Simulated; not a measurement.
MgInCu4: convergence with ecutrho ratio

Input of the first run (ecutrho ratio 4); the others differ in this setting and in those tied to it:

input.yaml

```yaml
crystal:
  lattice:
    - [0.0, 3.5295, 3.5295]
    - [3.5295, 0.0, 3.5295]
    - [3.5295, 3.5295, 0.0]
  atoms:
    - { symbol: In, position: [0.754138, 0.748376, 0.760303] }
    - { symbol: Cu, position: [0.871078, 0.381797, 0.380231] }
    - { symbol: Cu, position: [0.382806, 0.383304, 0.378409] }
    - { symbol: Cu, position: [0.369439, 0.38273, 0.87284] }
    - { symbol: Cu, position: [0.372027, 0.884849, 0.367796] }
    - { symbol: Mg, position: [-0.002117, 0.003881, -0.004628] }
hamiltonian:
  xc: r2scan
  pseudopotentials: { kind: paw }
kpoints:
  mp_grid: { grid: [5, 5, 5] }
scf:
  occupations: { method: gaussian, width: 0.05 }
output:
  forces: true
  stress: true
  eigenvalues: true
basis:
  ecutrho_ratio: 4
```

Potentials or basis: built-in PAW.

Launch:

```bash
$ dft run input.yaml --threads 2 --pin off --max-ram 5632MiB --backend cpu --events-out ev --progress --plain --runs-dir out
```

The cell isn't the ideal one: atoms moved at random, drawn with an rms of 0.05 Å.

Hardware: 2 threads of Arm Neoverse V1, with other jobs on the host.

```
ecutrho ratio  energy less the tightest run, at zero smearing (meV/atom)  SCF cycles  CPU time (s)  peak memory (GiB)
            4                                                       0.03          13           100               0.75
            5                                                       0.02          13           110               0.87
            6                                                       0.01          13           110               0.88
            8                                                       0.01          13           120                1.2
           10                                                       0.00          13           130                1.5
           12                                                       0.00          13           130                1.7
```

Against the tightest run, the energy stays within 1 meV/atom from 4 on. The tightest run that finished is the yardstick and may itself not be fully converged.
